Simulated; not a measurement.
# Al2O3: random displacements, part 2 of 2

This session takes Al2O3 and sets out to see what random moves of the atoms cost.

DFT r2SCAN, scalar-relativistic, plane waves, PAW. Earlier steps stand in the parts before.

## Step 5: Point rms move = 0.216 Å

input.yaml

```yaml
crystal:
  lattice:
    - [2.4009231773, 1.3861736427, 4.4684474776]
    - [-2.4009231773, 1.3861736427, 4.4684474776]
    - [0.0, -2.7723472854, 4.4684474776]
  atoms:
    - { symbol: Al, position: [0.0541422927, -0.0114790648, -0.0214204168] }
    - { symbol: Al, position: [0.4828248368, 0.5072622765, 0.5214735883] }
    - { symbol: Al, position: [0.6488736057, 0.7297547798, 0.7114792305] }
    - { symbol: Al, position: [0.3425212279, 0.2602418903, 0.3531197978] }
    - { symbol: O, position: [0.3580568921, 0.1130014346, 0.7572280662] }
    - { symbol: O, position: [0.9223440812, 0.2597727182, 0.5517653091] }
    - { symbol: O, position: [0.2252072628, 0.6358189084, 0.8566554324] }
    - { symbol: O, position: [0.7322786629, 0.3759055001, 0.1397352839] }
    - { symbol: O, position: [0.1125819837, 0.7432444751, 0.3787375342] }
    - { symbol: O, position: [0.6211691542, 0.8864770817, 0.2512261742] }
basis:
  ecutwfc: 500
kpoints:
  mp_grid: { grid: [6, 6, 6] }
hamiltonian:
  xc: r2scan
scf:
  occupations: { method: gaussian, width: 0.05 }
output:
  forces: true
  stress: true
  eigenvalues: true
  write_density: true
  write_potential: true
  elf: true
  volumetric_format: npy
```

Command:

```bash
dft run input.yaml --threads 2 --pin off --max-ram 5120MiB --backend cpu --events-out ev --progress --plain --runs-dir out
```

Log:

```text
Warning: RAYON_NUM_THREADS=2 ignored (pool sized by the plan → 2); use --threads N
Engine: dft, aarch64-unknown-linux-gnu
Pseudopotentials: kind: paw
Pseudopotential: Al, paw, valence charge 3, recommended cutoff 500 eV (meta_gga), Al.paw
Pseudopotential: O, paw, valence charge 6, recommended cutoff 500 eV (meta_gga), O.paw
Functional definition: r2SCAN
  parameter k0 = 0.174
  parameter k1 = 0.065
  parameter a1 = 4.9479
  exchange = r2scan_x(k0 = k0, k1 = k1, a1 = a1)
  correlation = r2scan_c
Crystal: 10 atoms, lattice volume = 89.229 Å³
Basis set: ecut = 500 eV, 2237 PW (Γ), exchange–correlation on 160×160×160 points (64 copies of the dense FFT grid, shifted against one another)
Bands: 34, of which v1, the nominal top of the filled ones, is band 24 counted from 1 (23 counted from 0)
Symmetry: 1 space group operations
Space group: P1 (ITA 1), of the structure as read, at distance tolerance 4.5e-5 Å
k-points: 112 of 216 (time reversal used)
Non-local potential: Al, projectors of the file, l = 0: 2, l = 1: 2, l = 2: 1
Non-local potential: O, projectors of the file, l = 0: 2, l = 1: 2, l = 2: 1
PAW form: soft (Blöchl's): semilocal exchange-correlation on the pseudo side does not see the compensation charge
PAW frozen core: Al, regenerated for the run's functional (the file was generated under x = pbe(κ = 0.804, μ = 0.2195149727645171), c = pbe(β = 0.06672455060314922))
PAW frozen core: O, regenerated for the run's functional (the file was generated under x = pbe(κ = 0.804, μ = 0.2195149727645171), c = pbe(β = 0.06672455060314922))
PAW one-centre angular grid: Al, 302 points (default); XC on 160 Gauss nodes
PAW one-centre angular grid: O, 302 points (default); XC on 160 Gauss nodes
Initial density: superposition of atomic densities (neutral atoms: chi_scale 0, normalization atom), corrected by the library's trained network
Initial wavefunctions: pseudopotential atomic-orbital guess
Functional: x = r2scan, c = r2scan; τ floored in thin density (d = 2e-4 eV/Å³)
SCF iter   1: F=—  HF=-5584.241643 eV  |F-HF|=—  |Δ(HF+E_count)|=         —  Δρ=8.92e-3  dr2=8.09e-2  dr2_τ=6.43e-1  ethr=1.77e-3  ⟨swp⟩=6.9  Hψ=20339  notcnv=0  defer=99
preconditioner: auto → Resta (q_TF=auto, 2.460 Å⁻¹)  ε∞=3.4  [insulator: Δε(μ)=4.673 eV  Ē_g=17.662 eV  σ=0.050 eV  W_gap=1.00  n_scr=20 (ndim 8)  ℏωp=27.2 eV  f_vac=0.001  D(μ)=0.00/eV (n_scr^D=0)  ε∞_Penn≈3.4]
SCF iter   2: F=—  HF=-5584.722236 eV  |F-HF|=—  |Δ(HF+E_count)|=   4.81e-1  Δρ=6.02e-3  dr2=2.64e-2  dr2_τ=1.44e-3  ethr=1.68e-4  ⟨swp⟩=3.0  Hψ=8814  notcnv=0  defer=348
SCF iter   3: F=—  HF=-5584.719754 eV  |F-HF|=—  |Δ(HF+E_count)|=   2.48e-3  Δρ=1.76e-3  dr2=1.79e-3  dr2_τ=3.74e-4  ethr=5.51e-5  ⟨swp⟩=2.0  Hψ=6248  notcnv=0  defer=348
SCF iter   4: F=—  HF=-5584.719499 eV  |F-HF|=—  |Δ(HF+E_count)|=   2.55e-4  Δρ=7.46e-4  dr2=3.45e-4  dr2_τ=8.14e-5  ethr=3.74e-6  ⟨swp⟩=2.0  Hψ=6126  notcnv=0  defer=348
SCF iter   5: F=—  HF=-5584.719427 eV  |F-HF|=—  |Δ(HF+E_count)|=   7.15e-5  Δρ=2.83e-4  dr2=5.43e-5  dr2_τ=2.79e-6  ethr=7.19e-7  ⟨swp⟩=2.4  Hψ=6208  notcnv=0  defer=348
SCF iter   6: F=—  HF=-5584.719418 eV  |F-HF|=—  |Δ(HF+E_count)|=   9.74e-6  Δρ=1.24e-4  dr2=1.03e-5  dr2_τ=9.94e-7  ethr=1.13e-7  ⟨swp⟩=2.1  Hψ=5214  notcnv=0  defer=348
SCF iter   7: F=—  HF=-5584.719415 eV  |F-HF|=—  |Δ(HF+E_count)|=   2.29e-6  Δρ=1.93e-5  dr2=2.51e-7  dr2_τ=1.18e-8  ethr=2.14e-8  ⟨swp⟩=2.3  Hψ=5569  notcnv=0  defer=348
SCF iter   8: F=-5584.719415 eV  HF=-5584.719415 eV  |F-HF|=6.29e-9  |Δ(HF+E_count)|=   3.78e-8  Δρ=3.86e-6  dr2=1.14e-8  dr2_τ=1.48e-9  ethr=2.08e-10  ⟨swp⟩=16.5  Hψ=28634  notcnv=0
SCF 1 converged in 8 iterations: F = -5584.719415 eV  dr2 = 1.14e-8
SCF converged after 8 iterations
Free energy (F): -5584.719415 eV
Harris-Foulkes:  -5584.719415 eV  (|F-HF|=6.29e-9)
Internal energy: -5584.719415 eV  (E = F + TS)
E sigma→0 (E₀):  -5584.719415 eV
Fermi energy:    9.993581 eV
--- Per-component energies (eV) ---
  E_band       = 3.094230
  E_kinetic    = 1189.121722
  E_local      = -2077.412203  (includes V_loc(G=0)·N_el)
  E_nonlocal   = 319.970019
  E_hartree    = 770.589875
  E_xc         = -600.214578
  E_vxc        = -777.824316  (∫ρ·V_xc dr)
  E_paw        = -2855.841066  (= ΣΔE_a)
  E_vpaw       = -239.551217  (= ΣTr[D̂ρ^β])
  E_aug_tail   = 0.006189  (compensation charges beyond the density's cutoff)
  E_vtau       = 47.603942  (kinetic-family band-sum trace: ∫τ·v_τ [+ j·A + Jᵃ·Aᵃ] dr)
  E_ewald      = -2330.507295
  E_core_change = -0.432078  (= ΣΔE_core)
  E_smearing   = -0.000000  (= −TS)
  E_closure    = -0.000000  (closes the sum)
  Σ components = -5584.719415   (vs F -5584.719415, Δ=0.00e0)
--- Forces (eV/Å), atoms counted from 1 ---
  atom   1  Al    -5.50425426    -7.95432257    -5.54878294
  atom   2  Al     0.94304118     2.89003512     0.32857379
  atom   3  Al     6.59465166     1.06911927    -0.19579212
  atom   4  Al    -3.24292180     3.33194886    -3.51750339
  atom   5  O      2.16376018     5.16506706     3.51856691
  atom   6  O     -0.93717969    -1.78638154     2.70749285
  atom   7  O      1.98752333    -0.93303324     4.60174625
  atom   8  O     -1.95046640     1.29104712    -2.99632770
  atom   9  O      1.03551914    -1.98484569    -1.19232643
  atom  10  O     -1.08967413    -1.08862645     2.29429803
  max |Σ_I F_I| component: 5.48e-5 eV/Å
--- Stress (GPa, compression-positive) ---
        7.769236      -0.544591      -2.244539
       -0.544571      11.748284       5.650761
       -2.244478       5.650810       0.063852
  P = ⅓ Tr σ = 6.5271 GPa (65.271 kbar)
--- Band table (eV; the first three rows and the last of 112) ---
  k-point 0: bands = ["-14.7069", "-12.1127", "-10.9416", "-10.5095", "-10.3051", "-9.6895", "-0.8688", "0.2544", "0.4896", "1.3563", "2.0205", "2.4509", "2.7209", "3.1690", "4.1984", "4.5045", "5.0802", "5.4485", "5.7274", "6.0337", "6.3342", "6.9141", "7.1642", "7.6548", "12.3323", "15.5591", "17.0156", "17.2515", "17.4015", "17.8081", "18.9866", "19.4226", "19.9789", "20.4190"]
  k-point 1: bands = ["-14.6559", "-12.0977", "-10.9760", "-10.5386", "-10.3641", "-9.7248", "-0.7962", "0.3083", "0.3791", "1.3981", "2.0971", "2.3197", "3.2497", "3.5253", "4.1966", "4.5018", "4.8986", "5.3141", "5.7303", "5.8985", "6.3298", "6.6510", "6.9395", "7.5324", "12.8927", "15.9076", "16.6023", "16.8703", "17.5705", "17.8836", "18.6242", "19.6158", "20.1215", "20.3726"]
  k-point 2: bands = ["-14.5481", "-12.0539", "-11.0816", "-10.6094", "-10.4554", "-9.7925", "-0.6360", "0.1377", "0.5880", "1.5015", "2.1448", "2.8986", "3.4067", "3.7804", "4.2462", "4.3435", "4.7710", "5.3278", "5.5880", "5.8456", "5.9646", "6.4534", "6.6578", "7.3742", "13.9896", "15.9854", "16.1941", "16.7914", "17.4247", "17.7780", "18.3156", "19.2154", "19.9436", "20.5298"]
  k-point 111: bands = ["-14.5886", "-11.7829", "-11.5535", "-10.5667", "-10.3401", "-9.7057", "-0.4131", "0.5727", "1.1788", "1.7742", "2.0612", "2.8399", "2.9712", "3.5850", "3.9999", "4.1118", "4.5045", "4.8530", "5.3863", "5.4641", "5.6148", "6.2555", "6.9189", "7.5873", "14.0896", "15.2378", "16.9331", "17.4800", "17.5756", "18.5909", "18.6922", "19.2470", "20.3203", "20.5030"]
```

Run time: 61 s. Hardware: 2 threads of Arm Neoverse V1, shared host; peak memory 0.73 GiB.

Density in a lattice plane of the grid's cell (edges 5.26 and 5.26 Å, at 0.260 of the third edge), which holds Al and O.

Values in e/Å³, 12 rows by 12 columns:
```
0.19 0.17 0.19 0.15 0.08 0.06 0.06 0.06 0.07 0.11 0.17 0.22
0.14 0.24 0.53 0.67 0.35 0.13 0.07 0.07 0.11 0.18 0.20 0.16
0.20 0.22 0.65 1.59 1.35 0.45 0.13 0.10 0.21 0.50 0.65 0.41
0.59 0.23 0.37 1.17 1.99 1.02 0.30 0.13 0.27 1.06 2.82 2.08
2.80 0.58 0.25 0.45 0.93 0.86 0.39 0.15 0.19 0.85 4.37 6.70
5.21 1.37 0.34 0.15 0.30 0.41 0.30 0.17 0.13 0.31 1.69 5.72
2.22 1.28 0.45 0.09 0.06 0.15 0.25 0.28 0.25 0.17 0.30 1.13
0.32 0.41 0.31 0.11 0.06 0.07 0.25 0.51 0.80 0.57 0.21 0.15
0.07 0.09 0.12 0.12 0.08 0.07 0.19 0.56 1.56 2.33 0.96 0.19
0.10 0.04 0.04 0.07 0.11 0.12 0.15 0.31 0.99 2.99 2.59 0.63
0.21 0.05 0.03 0.04 0.07 0.10 0.12 0.14 0.32 1.05 1.81 0.93
0.25 0.09 0.05 0.05 0.05 0.07 0.07 0.08 0.11 0.24 0.51 0.54
```
Columns run along the first of these edges and rows up along the second, over one cell in 12 and 12 even steps from the bottom left corner. Atoms in the plane (fractional): Al at (0.34, 0.35), O at (0.92, 0.55).

ELF in the same plane.

Ten even steps from ' ' (0.01) to '@' (0.86):
```
::    ......                        ..::==++++==
..  ..--==++==::                      ......::..
  ..::++##%%%%##==::            ....::::::....  
  ..--**%%@@@@@@%%**--..      ..::==++++++==--::
::..::++##@@@@@@@@@@##==..    ::==**##%%%%%%##++
++::..--**%%@@@@@@@@@@%%==..  ::**##%%@@@@@@@@%%
%%++::..--**%%@@@@@@@@%%**::  ::**%%@@@@%%%%%%@@
@@%%++::..==##%%@@@@@@%%**--....==%%@@@@%%++++##
%%@@%%++::..--**%%%%##**==::..  ..++%%@@@@**--==
##@@@@%%==..  ::==++++==::....    ..++%%@@%%**++
@@@@@@@@**..      ....................--##@@@@@@
@@@@@@@@##::            ..::--==++--::..::++%%@@
##%%%%%%##--            ::++**######**--....--++
--++****++--            ::**%%%%@@@@%%%%++..  ..
  ....::::..            ..++%%@@@@@@@@@@%%**::  
                        ..--**%%@@@@@@@@@@@@##--
::                ..........--**%%@@@@@@@@@@@@##
==..                ..........--++%%@@@@@@@@@@%%
==..                          ..::++##%%@@@@@@%%
--..                              ..--**##%%%%##
```
Columns run along the first of these edges and rows up along the second, over one cell in 24 and 20 even steps from the bottom left corner. Atoms in the plane (fractional): Al at (0.34, 0.35), O at (0.92, 0.55).

Both are smooth fields of the valence electrons: close to the nuclei they are not physical.

The highest ELF values outside the cores: 0.88 beside O, off the lines to its neighbours, 0.6 Å from O; 0.87 on the O–Al line, 0.7 Å from O; 0.87 in the shell around O, 0.6 Å from O.

## Step 6: Point rms move = 0.086 Å

input.yaml

```yaml
crystal:
  lattice:
    - [2.4696302919, 1.4328069405, 4.9080278064]
    - [-2.3288326443, 1.566797623, 4.7908106543]
    - [0.1864381587, -2.7954333624, 4.7860825258]
  atoms:
    - { symbol: Al, position: [-0.0111398587, 0.0078383883, 0.0007549043] }
    - { symbol: Al, position: [0.4780429645, 0.5207907304, 0.4980781132] }
    - { symbol: Al, position: [0.7047978636, 0.6926425307, 0.6724971695] }
    - { symbol: Al, position: [0.2966668, 0.2991898446, 0.3227820016] }
    - { symbol: O, position: [0.4084926213, 0.1020115748, 0.7121505942] }
    - { symbol: O, position: [0.8957759453, 0.2493376155, 0.6306121909] }
    - { symbol: O, position: [0.2778202744, 0.5908733509, 0.8969275362] }
    - { symbol: O, position: [0.7237473127, 0.4006771789, 0.111057277] }
    - { symbol: O, position: [0.1107473937, 0.7175723241, 0.3923793649] }
    - { symbol: O, position: [0.6150486831, 0.9190664619, 0.2627608483] }
basis:
  ecutwfc: 500
kpoints:
  mp_grid: { grid: [6, 6, 6] }
hamiltonian:
  xc: r2scan
scf:
  occupations: { method: gaussian, width: 0.05 }
output:
  forces: true
  stress: true
  eigenvalues: true
```

Command:

```bash
dft run input.yaml --threads 2 --pin off --max-ram 5120MiB --backend cpu --events-out ev --progress --plain --runs-dir out
```

Log, cut to the lines that bear on the results:

```text
[...]
SCF converged after 8 iterations
Free energy (F): -5588.004150 eV
[...]
E sigma→0 (E₀):  -5588.004150 eV
Fermi energy:    8.273099 eV
[...]
--- Forces (eV/Å), atoms counted from 1 ---
  atom   1  Al     0.75522903     0.47534283     0.70282252
  atom   2  Al     0.93081825    -0.37658308    -0.81251081
  atom   3  Al    -0.39316184    -1.66468467     0.59397145
  atom   4  Al    -0.74462200     1.01077034     0.88043547
  atom   5  O     -0.76135714    -0.54252933    -0.79450150
  atom   6  O     -0.76004938     2.43393144     1.14959656
  atom   7  O     -0.23891430     0.38287374     1.21044167
  atom   8  O     -0.37067470     0.72904892    -0.83558080
[...]
--- Stress (GPa, compression-positive) ---
       -4.105210      10.721095      -2.980100
       10.721110     -17.005844      -2.040817
       -2.980141      -2.040809     -27.102713
  P = ⅓ Tr σ = -16.0713 GPa (-160.713 kbar)
--- Band table (eV; the first three rows and the last of 112) ---
[...]
```

It took 43 s on 2 threads of Arm Neoverse V1, shared host; peak memory 0.85 GiB.

## Step 7: Point rms move = 0.271 Å

input.yaml

```yaml
crystal:
  lattice:
    - [2.4009231773, 1.3861736427, 4.4684474776]
    - [-2.4009231773, 1.3861736427, 4.4684474776]
    - [0.0, -2.7723472854, 4.4684474776]
  atoms:
    - { symbol: Al, position: [-0.03162938, 0.0403173725, -0.0072275668] }
    - { symbol: Al, position: [0.4740619228, 0.478615406, 0.492183214] }
    - { symbol: Al, position: [0.725782776, 0.6682674784, 0.6802726233] }
    - { symbol: Al, position: [0.2975240227, 0.2957849192, 0.2974154662] }
    - { symbol: O, position: [0.4143346175, 0.0818678763, 0.7082136789] }
    - { symbol: O, position: [0.9218878805, 0.2741725978, 0.6454613046] }
    - { symbol: O, position: [0.2293784862, 0.6098352352, 0.9503569627] }
    - { symbol: O, position: [0.8096767032, 0.3658042609, 0.0687250169] }
    - { symbol: O, position: [0.01869289, 0.7723666519, 0.3734970011] }
    - { symbol: O, position: [0.640290081, 0.9129682017, 0.2911022992] }
basis:
  ecutwfc: 500
kpoints:
  mp_grid: { grid: [6, 6, 6] }
hamiltonian:
  xc: r2scan
scf:
  occupations: { method: gaussian, width: 0.05 }
output:
  forces: true
  stress: true
  eigenvalues: true
  write_density: true
  write_potential: true
  elf: true
  volumetric_format: npy
```

Command:

```bash
dft run input.yaml --threads 2 --pin off --max-ram 5120MiB --backend cpu --events-out ev --progress --plain --runs-dir out
```

Log, cut to the lines that bear on the results:

```text
Warning: RAYON_NUM_THREADS=2 ignored (pool sized by the plan → 2); use --threads N
[...]
[... 4 set-up lines as earlier in the session ...]
[...]
Crystal: 10 atoms, lattice volume = 89.229 Å³
Basis set: ecut = 500 eV, 2237 PW (Γ), exchange–correlation on 160×160×160 points (64 copies of the dense FFT grid, shifted against one another)
Bands: 34, of which v1, the nominal top of the filled ones, is band 24 counted from 1 (23 counted from 0)
[... 2 set-up lines as earlier in the session ...]
k-points: 112 of 216 (time reversal used)
[...]
SCF converged after 8 iterations
Free energy (F): -5580.205453 eV
[...]
E sigma→0 (E₀):  -5580.205453 eV
Fermi energy:    9.675751 eV
[...]
--- Forces (eV/Å), atoms counted from 1 ---
  atom   1  Al     9.10825823    -2.15729558    -0.07294719
  atom   2  Al     0.03719087     0.25732335     2.27087917
  atom   3  Al    -4.84938045    -7.08750702    -1.10596536
  atom   4  Al     0.75720296    -1.95384098    -0.14366002
  atom   5  O     -1.50045893     0.26150387     3.12517283
  atom   6  O     -3.28357863     4.61381943    -8.33503579
  atom   7  O      1.74434653     4.88753072    -2.70930684
  atom   8  O     -8.55778889    -1.80402579     5.92058022
[...]
--- Stress (GPa, compression-positive) ---
       30.081361       1.892933       2.049478
        1.892847      49.890131      -3.462639
        2.049404      -3.462758      47.917368
  P = ⅓ Tr σ = 42.6296 GPa (426.296 kbar)
--- Band table (eV; the first three rows and the last of 112) ---
[...]
```

It took 62 s on 2 threads of Arm Neoverse V1, shared host; peak memory 0.73 GiB.

Density in a lattice plane of the grid's cell (edges 5.26 and 5.26 Å, at 0.274 of the third edge), which holds Al and O.

Ten even steps from '0' (0.05 e/Å³) to '9' (7.31 e/Å³):
```
000000000000000000000111
000000000000000000000000
000000000000000000000000
000000000000000000112210
000000000000000000124542
210000011000000000136885
520000011110000000024899
731000001110000000002588
532000000110000000000135
221000000000000000000012
010000000000000000000000
000000000000000000000000
000000000000000000000000
000000000000000000000000
000000000000000001110000
000000000000000001232100
000000000000000001355310
000000000000000001256531
000000000000000000135542
100000000000000000012332
```
Columns run along the first of these edges and rows up along the second, over one cell in 24 and 20 even steps from the bottom left corner. Atoms in the plane (fractional): Al at (0.30, 0.30), O at (0.92, 0.65).

ELF in the same plane.

Values, 12 rows by 12 columns:
```
0.58 0.19 0.05 0.06 0.06 0.08 0.06 0.04 0.09 0.16 0.23 0.49
0.13 0.07 0.15 0.35 0.30 0.12 0.06 0.06 0.30 0.63 0.62 0.35
0.60 0.09 0.27 0.62 0.70 0.54 0.20 0.08 0.41 0.77 0.78 0.80
0.77 0.45 0.14 0.61 0.77 0.80 0.56 0.15 0.30 0.77 0.71 0.32
0.68 0.76 0.20 0.40 0.73 0.79 0.69 0.28 0.14 0.55 0.81 0.63
0.84 0.85 0.47 0.16 0.60 0.69 0.58 0.26 0.08 0.15 0.51 0.77
0.65 0.77 0.36 0.01 0.15 0.41 0.30 0.14 0.14 0.12 0.08 0.31
0.08 0.22 0.08 0.01 0.02 0.05 0.14 0.18 0.41 0.53 0.28 0.05
0.05 0.04 0.06 0.01 0.02 0.01 0.12 0.28 0.64 0.78 0.75 0.44
0.43 0.04 0.10 0.17 0.05 0.02 0.10 0.23 0.65 0.79 0.80 0.80
0.75 0.18 0.04 0.19 0.24 0.12 0.09 0.12 0.41 0.81 0.76 0.83
0.80 0.32 0.03 0.05 0.15 0.16 0.08 0.05 0.10 0.47 0.82 0.84
```
Columns run along the first of these edges and rows up along the second, over one cell in 12 and 12 even steps from the bottom left corner. Atoms in the plane (fractional): Al at (0.30, 0.30), O at (0.92, 0.65).

Both are smooth fields of the valence electrons: close to the nuclei they are not physical.

Outside the cores ELF peaks at 0.89 on the O–Al line, 0.7 Å from O; 0.87 beside O, off the lines to its neighbours, 0.6 Å from O; 0.85 in the shell around O, 0.6 Å from O.

## Step 8: The scan collected

All points in order; energies are free energies above the reference cell:

```
rms move (Å)  ΔE (meV/atom)  largest force (eV/Å)  shortest distance (Å)  pressure (GPa)  gap on the mesh (eV)
       0.000            0.0                  0.00                   1.83             0.0                  6.90
       0.060           62.1                  2.72                   1.72            12.4                  6.97
       0.086          183.6                  2.80                   1.75           -16.1                  4.93
       0.216          512.0                 11.15                   1.58             6.5                  4.68
       0.271          963.4                 16.60                   1.53            42.6                  4.18
```

## Step 9: Outcome

What follows sums up all 2 parts.

| quantity | value |
| --- | --- |
| costliest cell | 963.4 meV/atom at an rms move of 0.271 Å |

**Reading.** The cost runs from 62.1 to 963.4 meV/atom. Energy over the square of the rms move lies between 11.0 and 24.5 eV/Å² per atom; a harmonic solid under isotropic random moves would keep it roughly constant, while strain and close contacts change it. The gap on the mesh stays between 4.18 and 6.97 eV. Where forces pass 15 eV/Å atoms stand far too close, the PAW spheres overlap strongly and those numbers are rough.
